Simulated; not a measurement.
# RuF+ (singlet): the correlation ladder, def2-SVP, part 2 of 2

Gaussian basis; def2-SVP, core rule «outside noble gas», up to 5 orbitals frozen. The steps go on from the part before.

## Step 6: CCSDT(Q) on RHF

Contents of in.yaml:

```yaml
crystal:
  periodic: [false, false, false]
  atoms:
    - {symbol: Ru, position_ang: [0.000000, 0.000000, 0.000000]}
    - {symbol: F, position_ang: [0.000000, 0.000000, 1.737600]}
basis:
  gaussian: {orbitals: def2-SVP}
total_charge: 1
magnetization: {spin_polarized: false}
correlation: {method: ccsdt_q, electrons: outside_noble_gas}
```

On the command line:

```console
$ dft run in.yaml --threads 1 --pin off --events-out ev --progress --plain --max-ram 2393MiB
```

Output:

```text
Functional definition: HF
  name "HF"
  cite "Fock, Z. Phys. 61, 126 (1930) doi:10.1007/BF01340294"
  parent pbe
  exchange = exact_x
  correlation = 0
790 factors; integrals over basis functions are off by at most 1.6e-7 eV
mean field evaluation 1: about -5248.4793 eV, gradient 5.4e1 eV
mean field evaluation 2: about -5248.4907 eV, gradient 5.4e1 eV
mean field evaluation 4: about -5253.0876 eV, gradient 6.5e0 eV
mean field evaluation 8: about -5253.6270 eV, gradient 6.2e-1 eV
mean field evaluation 16: about -5253.6337 eV, gradient 2.2e-6 eV
mean field evaluation 32: about -5253.6337 eV, gradient 2.4e-3 eV
mean field evaluation 64: about -5252.8759 eV, gradient 1.6e1 eV
mean field evaluation 96: about -5253.6066 eV, gradient 4.2e0 eV
mean field evaluation 128: about -5253.4050 eV, gradient 2.3e0 eV
mean field evaluation 160: about -5253.6557 eV, gradient 1.7e-2 eV
mean field evaluation 192: about -5241.9977 eV, gradient 3.2e1 eV
mean field evaluation 224: about -5250.9200 eV, gradient 2.3e-1 eV
mean field evaluation 256: about -5246.4914 eV, gradient 3.1e-3 eV
mean field evaluation 288: about -5250.9041 eV, gradient 2.0e-1 eV
mean field evaluation 320: about -5253.2946 eV, gradient 3.9e0 eV
mean field evaluation 352: about -5249.4893 eV, gradient 5.4e0 eV
mean field evaluation 384: about -5239.7802 eV, gradient 4.0e-1 eV
mean field evaluation 416: about -5242.0773 eV, gradient 3.5e0 eV
mean field evaluation 448: about -5241.6677 eV, gradient 5.1e-2 eV
mean field evaluation 480: about -5250.4411 eV, gradient 4.6e1 eV
mean field evaluation 512: about -5253.4973 eV, gradient 8.0e0 eV
mean field evaluation 544: about -5253.5745 eV, gradient 1.3e0 eV
mean field evaluation 576: about -5246.4923 eV, gradient 2.0e-1 eV
mean field evaluation 608: about -5252.1495 eV, gradient 6.8e-1 eV
mean field evaluation 640: about -5253.6306 eV, gradient 7.5e-3 eV
mean field evaluation 672: about -5250.9005 eV, gradient 2.8e-1 eV
mean field -5253.63369189 eV, -193.0674771360 hartree, gradient 2.2e-6 eV, S^2 0.000000; 16 other end points of the search recorded, 0 dependent functions left out; unrestricted orbitals would lower it
mean field evaluation 704: about -5254.6059 eV, gradient 2.3e0 eV
mean field evaluation 736: about -5253.6238 eV, gradient 1.1e-1 eV
mean field evaluation 768: about -5253.5394 eV, gradient 8.9e-1 eV
mean field evaluation 800: about -5255.3327 eV, gradient 1.0e-3 eV
mean field evaluation 832: about -5254.4989 eV, gradient 2.4e0 eV
mean field evaluation 864: about -5248.3995 eV, gradient 3.8e1 eV
mean field evaluation 896: about -5254.0191 eV, gradient 1.1e1 eV
mean field evaluation 928: about -5255.3274 eV, gradient 4.3e-2 eV
mean field evaluation 960: about -5254.3671 eV, gradient 4.7e0 eV
mean field evaluation 992: about -5255.3320 eV, gradient 1.2e-2 eV
mean field evaluation 1024: about -5250.1454 eV, gradient 4.1e1 eV
mean field evaluation 1056: about -5254.4957 eV, gradient 2.6e0 eV
mean field evaluation 1088: about -5255.1879 eV, gradient 5.3e-3 eV
mean field evaluation 1120: about -5255.3324 eV, gradient 1.4e-1 eV
mean field evaluation 1152: about -5253.6302 eV, gradient 3.7e-1 eV
mean field evaluation 1184: about -5253.6337 eV, gradient 6.5e-6 eV
determinant -5253.63369189 eV, -193.0674771360 hartree, with singles and doubles -5262.90786015 eV, -193.4082965334 hartree
determinant -5253.63056162 eV, -193.0673621008 hartree, with singles and doubles -5262.40916075 eV, -193.3899696687 hartree
determinant -5253.63056162 eV, -193.0673621008 hartree, with singles and doubles -5262.40916069 eV, -193.3899696664 hartree
determinant -5252.15612495 eV, -193.0131775527 hartree, with singles and doubles -5261.56077364 eV, -193.3587920174 hartree
determinant -5250.90118942 eV, -192.9670595225 hartree, with singles and doubles -5260.49107441 eV, -193.3194812956 hartree
determinant -5253.63369189 eV, -193.0674771360 hartree, with singles and doubles -5262.96149777 eV, -193.4102676797 hartree
determinant -5253.63056162 eV, -193.0673621008 hartree, with singles and doubles -5262.46339956 eV, -193.3919629081 hartree
determinant -5253.63056162 eV, -193.0673621008 hartree, with singles and doubles -5262.46339929 eV, -193.3919628979 hartree
determinant -5253.63056162 eV, -193.0673621008 hartree, with singles and doubles -5262.40916079 eV, -193.3899696700 hartree
determinant -5253.63056162 eV, -193.0673621008 hartree, with singles and doubles -5262.46340021 eV, -193.3919629318 hartree
unrestricted determinant -5255.33267272 eV, -193.1299135302 hartree, S^2 1.8256
5 core orbitals not correlated: weight in the atoms' cores, before any rotation towards them, 0.994 or more for the frozen orbitals, at most 0.005 for the correlated occupied ones
reference -5253.63369189 eV, -193.0674771360 hartree; 7, 7 occupied and 33, 33 virtual orbitals, 790 factors
second order -8.93145953 eV of doubles, -0.00000000 eV of singles
cycle   1  -8.57507618 eV  change    3.6e-1 eV  update   1.8e-1
cycle   2  -9.16508504 eV  change   -5.9e-1 eV  update   1.5e-1
cycle   3  -9.59519207 eV  change   -4.3e-1 eV  update   6.5e-2
cycle   4  -9.75269082 eV  change   -1.6e-1 eV  update   3.8e-2
cycle   5  -9.69506553 eV  change    5.8e-2 eV  update   2.3e-2
cycle   6  -9.72280062 eV  change   -2.8e-2 eV  update   1.9e-2
cycle   7  -9.81902367 eV  change   -9.6e-2 eV  update   1.5e-2
cycle   8  -9.85218963 eV  change   -3.3e-2 eV  update   1.2e-2
cycle   9  -9.84497599 eV  change    7.2e-3 eV  update   8.5e-3
cycle  10  -9.86172098 eV  change   -1.7e-2 eV  update   6.9e-3
cycle  11  -9.86445403 eV  change   -2.7e-3 eV  update   4.9e-3
cycle  12  -9.86148264 eV  change    3.0e-3 eV  update   4.5e-3
cycle  13  -9.86638563 eV  change   -4.9e-3 eV  update   3.1e-3
cycle  14  -9.87098031 eV  change   -4.6e-3 eV  update   2.6e-3
cycle  15  -9.87039403 eV  change    5.9e-4 eV  update   2.1e-3
cycle  16  -9.87202864 eV  change   -1.6e-3 eV  update   2.0e-3
cycle  17  -9.87267485 eV  change   -6.5e-4 eV  update   1.7e-3
cycle  18  -9.87253000 eV  change    1.4e-4 eV  update   1.5e-3
cycle  19  -9.87312899 eV  change   -6.0e-4 eV  update   1.2e-3
cycle  20  -9.87484394 eV  change   -1.7e-3 eV  update   9.6e-4
cycle  21  -9.87565366 eV  change   -8.1e-4 eV  update   8.2e-4
cycle  22  -9.87621648 eV  change   -5.6e-4 eV  update   6.0e-4
cycle  23  -9.87628843 eV  change   -7.2e-5 eV  update   4.6e-4
cycle  24  -9.87610129 eV  change    1.9e-4 eV  update   3.7e-4
cycle  25  -9.87551798 eV  change    5.8e-4 eV  update   3.1e-4
cycle  26  -9.87548529 eV  change    3.3e-5 eV  update   2.1e-4
cycle  27  -9.87539309 eV  change    9.2e-5 eV  update   1.8e-4
cycle  28  -9.87525994 eV  change    1.3e-4 eV  update   1.4e-4
cycle  29  -9.87528357 eV  change   -2.4e-5 eV  update   1.1e-4
cycle  30  -9.87539340 eV  change   -1.1e-4 eV  update   9.5e-5
cycle  31  -9.87536218 eV  change    3.1e-5 eV  update   7.9e-5
cycle  32  -9.87535657 eV  change    5.6e-6 eV  update   6.2e-5
cycle  33  -9.87532870 eV  change    2.8e-5 eV  update   4.8e-5
cycle  34  -9.87531591 eV  change    1.3e-5 eV  update   3.4e-5
cycle  35  -9.87529857 eV  change    1.7e-5 eV  update   2.9e-5
cycle  36  -9.87530749 eV  change   -8.9e-6 eV  update   2.1e-5
cycle  37  -9.87532287 eV  change   -1.5e-5 eV  update   1.9e-5
cycle  38  -9.87533042 eV  change   -7.5e-6 eV  update   1.4e-5
cycle  39  -9.87534467 eV  change   -1.4e-5 eV  update   1.1e-5
cycle  40  -9.87534656 eV  change   -1.9e-6 eV  update   7.9e-6
cycle  41  -9.87534744 eV  change   -8.7e-7 eV  update   6.7e-6
cycle  42  -9.87534377 eV  change    3.7e-6 eV  update   5.7e-6
cycle  43  -9.87533844 eV  change    5.3e-6 eV  update   5.0e-6
cycle  44  -9.87533947 eV  change   -1.0e-6 eV  update   4.2e-6
cycle  45  -9.87533461 eV  change    4.9e-6 eV  update   3.8e-6
cycle  46  -9.87533434 eV  change    2.7e-7 eV  update   2.9e-6
cycle  47  -9.87533399 eV  change    3.5e-7 eV  update   2.4e-6
cycle  48  -9.87533116 eV  change    2.8e-6 eV  update   1.8e-6
cycle  49  -9.87532926 eV  change    1.9e-6 eV  update   1.2e-6
cycle  50  -9.87532652 eV  change    2.7e-6 eV  update   1.0e-6
cycle  51  -9.87532504 eV  change    1.5e-6 eV  update   6.8e-7
cycle  52  -9.87532425 eV  change    7.9e-7 eV  update   5.5e-7
cycle  53  -9.87532359 eV  change    6.6e-7 eV  update   4.7e-7
cycle  54  -9.87532348 eV  change    1.1e-7 eV  update   3.8e-7
perturbative correction -0.10935086 eV, -0.0040185699 hartree
Total energy: -5263.61836622 eV, -193.4344071500 hartree
```

Run time: 35 s. Hardware: 1 thread of Arm Neoverse V1, shared host; peak memory 0.27 GiB.

From the report: correlation -9.9847 eV; T1 0.058; largest double amplitude 0.22.

## Step 7: CCSDT(Q) on UHF

in.yaml: that of step 6 with these lines changed.

```diff
@@ -8,3 +8,3 @@
 total_charge: 1
-magnetization: {spin_polarized: false}
+magnetization: {spin_polarized: true, initial_magnetization: 0}
 correlation: {method: ccsdt_q, electrons: outside_noble_gas}
```

Launched as before.

Output:

```text
Functional definition: HF
  name "HF"
  cite "Fock, Z. Phys. 61, 126 (1930) doi:10.1007/BF01340294"
  parent pbe
  exchange = exact_x
  correlation = 0
790 factors; integrals over basis functions are off by at most 1.6e-7 eV
mean field evaluation 1: about -5248.4050 eV, gradient 3.8e1 eV
mean field evaluation 2: about -5248.5142 eV, gradient 3.8e1 eV
mean field evaluation 4: about -5253.0606 eV, gradient 4.5e0 eV
mean field evaluation 8: about -5253.5394 eV, gradient 8.9e-1 eV
mean field evaluation 16: about -5253.6337 eV, gradient 2.7e-6 eV
mean field evaluation 32: about -5255.1252 eV, gradient 6.0e0 eV
mean field evaluation 64: about -5255.3303 eV, gradient 7.1e-2 eV
mean field evaluation 96: about -5249.6727 eV, gradient 9.3e0 eV
mean field evaluation 128: about -5253.5102 eV, gradient 3.7e-2 eV
mean field evaluation 160: about -5255.0369 eV, gradient 1.2e0 eV
mean field evaluation 192: about -5249.3525 eV, gradient 2.6e1 eV
mean field evaluation 224: about -5255.1879 eV, gradient 2.2e-6 eV
mean field evaluation 256: about -5255.2897 eV, gradient 2.3e-1 eV
mean field evaluation 288: about -5255.3325 eV, gradient 4.4e-3 eV
mean field evaluation 320: about -5255.3312 eV, gradient 6.4e-1 eV
mean field evaluation 352: about -5255.1398 eV, gradient 3.3e-1 eV
mean field evaluation 384: about -5249.6693 eV, gradient 2.1e1 eV
mean field evaluation 416: about -5255.3007 eV, gradient 1.5e-1 eV
mean field evaluation 448: about -5254.4077 eV, gradient 3.8e0 eV
mean field evaluation 480: about -5255.3326 eV, gradient 5.1e-2 eV
mean field evaluation 512: about -5249.9346 eV, gradient 3.8e1 eV
mean field evaluation 544: about -5254.4974 eV, gradient 2.5e0 eV
mean field evaluation 576: about -5255.1120 eV, gradient 1.4e-1 eV
mean field evaluation 608: about -5255.2736 eV, gradient 2.0e-2 eV
mean field evaluation 640: about -5253.0583 eV, gradient 1.0e1 eV
mean field evaluation 672: about -5254.8670 eV, gradient 2.3e0 eV
mean field evaluation 704: about -5254.6656 eV, gradient 8.8e-1 eV
mean field evaluation 736: about -5253.6571 eV, gradient 2.4e0 eV
mean field evaluation 768: about -5254.8742 eV, gradient 1.9e0 eV
mean field evaluation 800: about -5254.8272 eV, gradient 4.7e-1 eV
mean field evaluation 832: about -5254.7292 eV, gradient 7.1e-1 eV
mean field evaluation 864: about -5255.3274 eV, gradient 4.9e-2 eV
mean field evaluation 896: about -5255.3319 eV, gradient 1.5e-1 eV
mean field evaluation 928: about -5254.8622 eV, gradient 6.1e-1 eV
mean field evaluation 960: about -5255.3321 eV, gradient 3.3e-2 eV
mean field evaluation 992: about -5254.7670 eV, gradient 7.9e-2 eV
mean field evaluation 1024: about -5255.2056 eV, gradient 5.8e-1 eV
mean field evaluation 1056: about -5254.8144 eV, gradient 8.9e-1 eV
mean field evaluation 1088: about -5255.0676 eV, gradient 9.5e-1 eV
mean field evaluation 1120: about -5254.5635 eV, gradient 1.5e0 eV
mean field evaluation 1152: about -5255.3327 eV, gradient 3.1e-2 eV
mean field evaluation 1184: about -5254.9333 eV, gradient 9.1e-1 eV
mean field evaluation 1216: about -5255.3311 eV, gradient 3.4e-2 eV
mean field evaluation 1248: about -5255.3244 eV, gradient 5.5e-2 eV
mean field evaluation 1280: about -5254.6967 eV, gradient 7.0e-1 eV
mean field evaluation 1312: about -5254.2624 eV, gradient 1.7e0 eV
mean field evaluation 1344: about -5254.8752 eV, gradient 1.9e0 eV
mean field evaluation 1376: about -5255.2128 eV, gradient 2.9e-1 eV
mean field evaluation 1408: about -5255.0704 eV, gradient 6.1e-1 eV
mean field evaluation 1440: about -5255.1859 eV, gradient 9.2e-1 eV
mean field evaluation 1472: about -5254.9181 eV, gradient 1.6e-2 eV
mean field evaluation 1504: about -5254.8499 eV, gradient 3.6e0 eV
mean field evaluation 1536: about -5255.2605 eV, gradient 2.6e-1 eV
mean field evaluation 1568: about -5254.3946 eV, gradient 1.6e0 eV
mean field evaluation 1600: about -5248.8340 eV, gradient 2.4e1 eV
mean field evaluation 1632: about -5255.0401 eV, gradient 6.4e-1 eV
mean field evaluation 1664: about -5252.2527 eV, gradient 1.6e1 eV
mean field evaluation 1696: about -5252.1651 eV, gradient 1.6e1 eV
mean field evaluation 1728: about -5251.5904 eV, gradient 2.3e1 eV
mean field evaluation 1760: about -5253.4344 eV, gradient 1.7e1 eV
mean field evaluation 1792: about -5255.1299 eV, gradient 6.3e-1 eV
mean field evaluation 1824: about -5250.6858 eV, gradient 1.6e1 eV
mean field evaluation 1856: about -5254.1137 eV, gradient 6.7e-1 eV
mean field -5255.33267273 eV, -193.1299135302 hartree, gradient 1.8e-8 eV, S^2 1.825651; 35 other end points of the search recorded, 0 dependent functions left out
determinant -5255.33267273 eV, -193.1299135302 hartree, with singles and doubles -5264.11759527 eV, -193.4527534791 hartree
determinant -5255.33201813 eV, -193.1298894743 hartree, with singles and doubles -5264.11293927 eV, -193.4525823743 hartree
determinant -5255.31954693 eV, -193.1294311662 hartree, with singles and doubles -5264.12785551 eV, -193.4531305360 hartree
determinant -5255.27363915 eV, -193.1277440863 hartree, with singles and doubles -5264.13108224 eV, -193.4532491161 hartree
determinant -5255.18791818 eV, -193.1245938989 hartree, with singles and doubles -5264.01851303 eV, -193.4491122740 hartree
determinant -5255.14181297 eV, -193.1228995636 hartree, with singles and doubles -5263.83082143 eV, -193.4422147350 hartree
determinant -5254.76101651 eV, -193.1089055518 hartree, with singles and doubles -5263.94576246 eV, -193.4464387396 hartree
determinant -5254.60789536 eV, -193.1032784532 hartree, with singles and doubles -5263.16266645 eV, -193.4176604923 hartree
determinant -5254.27801241 eV, -193.0911554785 hartree, with singles and doubles -5263.11921115 eV, -193.4160635395 hartree
determinant -5255.33267273 eV, -193.1299135302 hartree, with singles and doubles -5264.37756988 eV, -193.4623073698 hartree
determinant -5255.33201813 eV, -193.1298894743 hartree, with singles and doubles -5264.37947607 eV, -193.4623774212 hartree
determinant -5255.31954693 eV, -193.1294311662 hartree, with singles and doubles -5264.37241923 eV, -193.4621180868 hartree
determinant -5255.27363915 eV, -193.1277440863 hartree, with singles and doubles -5264.36595005 eV, -193.4618803489 hartree
determinant -5255.18791818 eV, -193.1245938989 hartree, with singles and doubles -5264.34168553 eV, -193.4609886444 hartree
determinant -5255.14181297 eV, -193.1228995636 hartree, with singles and doubles -5263.96188038 eV, -193.4470310623 hartree
determinant -5254.76101651 eV, -193.1089055518 hartree, with singles and doubles -5264.24760072 eV, -193.4575310913 hartree
5 core orbitals not correlated: weight in the atoms' cores, before any rotation towards them, 0.994 or more for the frozen orbitals, at most 0.004 for the correlated occupied ones
[... 1 line left out ...]
second order -8.72342878 eV of doubles, -0.00000000 eV of singles
[... 230 lines left out ...]
perturbative correction -0.27049060 eV, -0.0099403461 hartree
WARN: the results are in doubt because among natural orbitals the method converges to other amplitudes
Total energy: -5264.63249853 eV, -193.4716758249 hartree
In doubt: among natural orbitals the method converges to other amplitudes
```

Wall time 6.4 min (1 thread of Arm Neoverse V1, shared host); peak memory 1.1 GiB.

From the report: ⟨S²⟩ of the determinant 1.872 (pure singlet: 0.00); correlation -9.8715 eV; T1 0.154; largest double amplitude 0.53. The determinant of CCSDT(Q) (⟨S²⟩ 1.87) is far from a pure spin state, so its energy mixes those of several spin states; high orders of coupled cluster remove much of that, low ones don't. Mind the lines of doubt at the end of the log.

## Step 8: The ladder

No level here is safe as a reference; RCCSDT(Q) serves as a yardstick only. Rows without a time are mean-field rows or come out of runs for another level: lower rungs of the coupled-cluster runs, or the Hartree-Fock search.

Differences are taken before rounding.

| method | energy from the lowest RHF (meV) | from RCCSDT(Q) (meV) | time |
| --- | --- | --- | --- |
| RHF | 0.0 | +9984.9 |  |
| RMP2 | -8931.4 | +1053.5 |  |
| UMP2 | -9850.7 | +134.2 |  |
| RCCSD | -9327.8 | +657.1 |  |
| UCCSD | -10613.9 | -629.0 |  |
| RCCSD(T) | -9790.2 | +194.7 | 7.5 s |
| UCCSD(T) | -11453.5 | -1468.6 | 47 s |
| RCCSDT | -9875.6 | +109.4 |  |
| UCCSDT | -10728.6 | -743.6 |  |
| RCCSDT(Q) | -9984.9 | 0 | 35 s |
| UCCSDT(Q) | -10999.0 | -1014.1 | 6.4 min |

Not comparable, so not listed: CISD (they don't share determinant, frozen orbitals or solution with the rows shown, or repeat one).

Left out of the table: UHF (another determinant or state than the rows shown).

The program flags UCCSD(T), UCCSDT(Q) as in doubt (see the logs), so read those rows with care; the flags are other amplitudes.

## Step 9: What came out

This closing draws on all 2 parts.

| quantity | value |
| --- | --- |
| RCCSDT(Q) from the RHF energy | -9.9849 eV |
| RMP2 from RCCSDT(Q) | +1053.5 meV |
| UMP2 from RCCSDT(Q) | +134.2 meV |
| RCCSD from RCCSDT(Q) | +657.1 meV |
| RCCSD(T) from RCCSDT(Q) | +194.7 meV |
| UCCSD(T) from RCCSDT(Q) | -1468.6 meV |
| UCCSDT(Q) from RCCSDT(Q) | -1014.1 meV |
| T1 diagnostic | 0.052 |

**Reading.** RCCSD(T) misses by +194.7 meV, 1.9 % of the correlation energy. Coupled cluster took another determinant than the lowest Hartree-Fock one. Warnings: restricted reference is unstable; spin contamination; coupled cluster took another determinant than the lowest; large T1 diagnostic.

The restricted and unrestricted ladders end 1.01 eV apart at CCSDT(Q), which points to two states or an unsound top rung; rows of one don't measure the error of the other.
